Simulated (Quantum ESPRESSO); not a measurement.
The system is RuW.

```xyz
2
Lattice="2.7668 0.0000 0.0000 -1.3834 2.3961 0.0000 0.0000 0.0000 4.4622" Properties=species:S:1:pos:R:3 pbc="T T T"
W     1.3834    0.7987    0.0000
Ru    0.0000    0.0000    2.2311
```

The cell comes from a database or a generator and needn't be the stable form of this composition.

Base run:

* Program: Quantum ESPRESSO 7.5
* Functional: PBEsol
* Potentials or basis: PseudoDojo 0.4.1 SR PBEsol standard
* Cutoff: 1143 eV
* Density cutoff: 4572 eV
* k mesh: 11 × 11 × 6
* Occupations: fermi-dirac, width 0.05 eV
* Spin: no spin polarisation

Its results: band gap on the k mesh none (metal or under the smearing width); pressure -5.2 GPa.

Task: The run is repeated on the same cell with these changes: potentials or basis from PseudoDojo 0.4.1 SR PBEsol standard to PseudoDojo 0.4 FR PBEsol standard; spin from no spin polarisation to spin-orbit coupling, no magnetisation. What comes out?

Result: Band gap on the k mesh none (metal or under the smearing width); pressure -4.6 GPa.

Caveats: spin-orbit coupling is left out, which moves the levels of the heavy elements (some runs); some levels on the path didn't converge (some runs).

Wall times with 2 atoms in the input: PBEsol band structure, 43 s; PBEsol band structure with spin-orbit coupling, 3.5 min. They ran on 2 MPI ranks of Arm Neoverse V2. This isn't a like-for-like benchmark. The hosts were shared with other jobs.
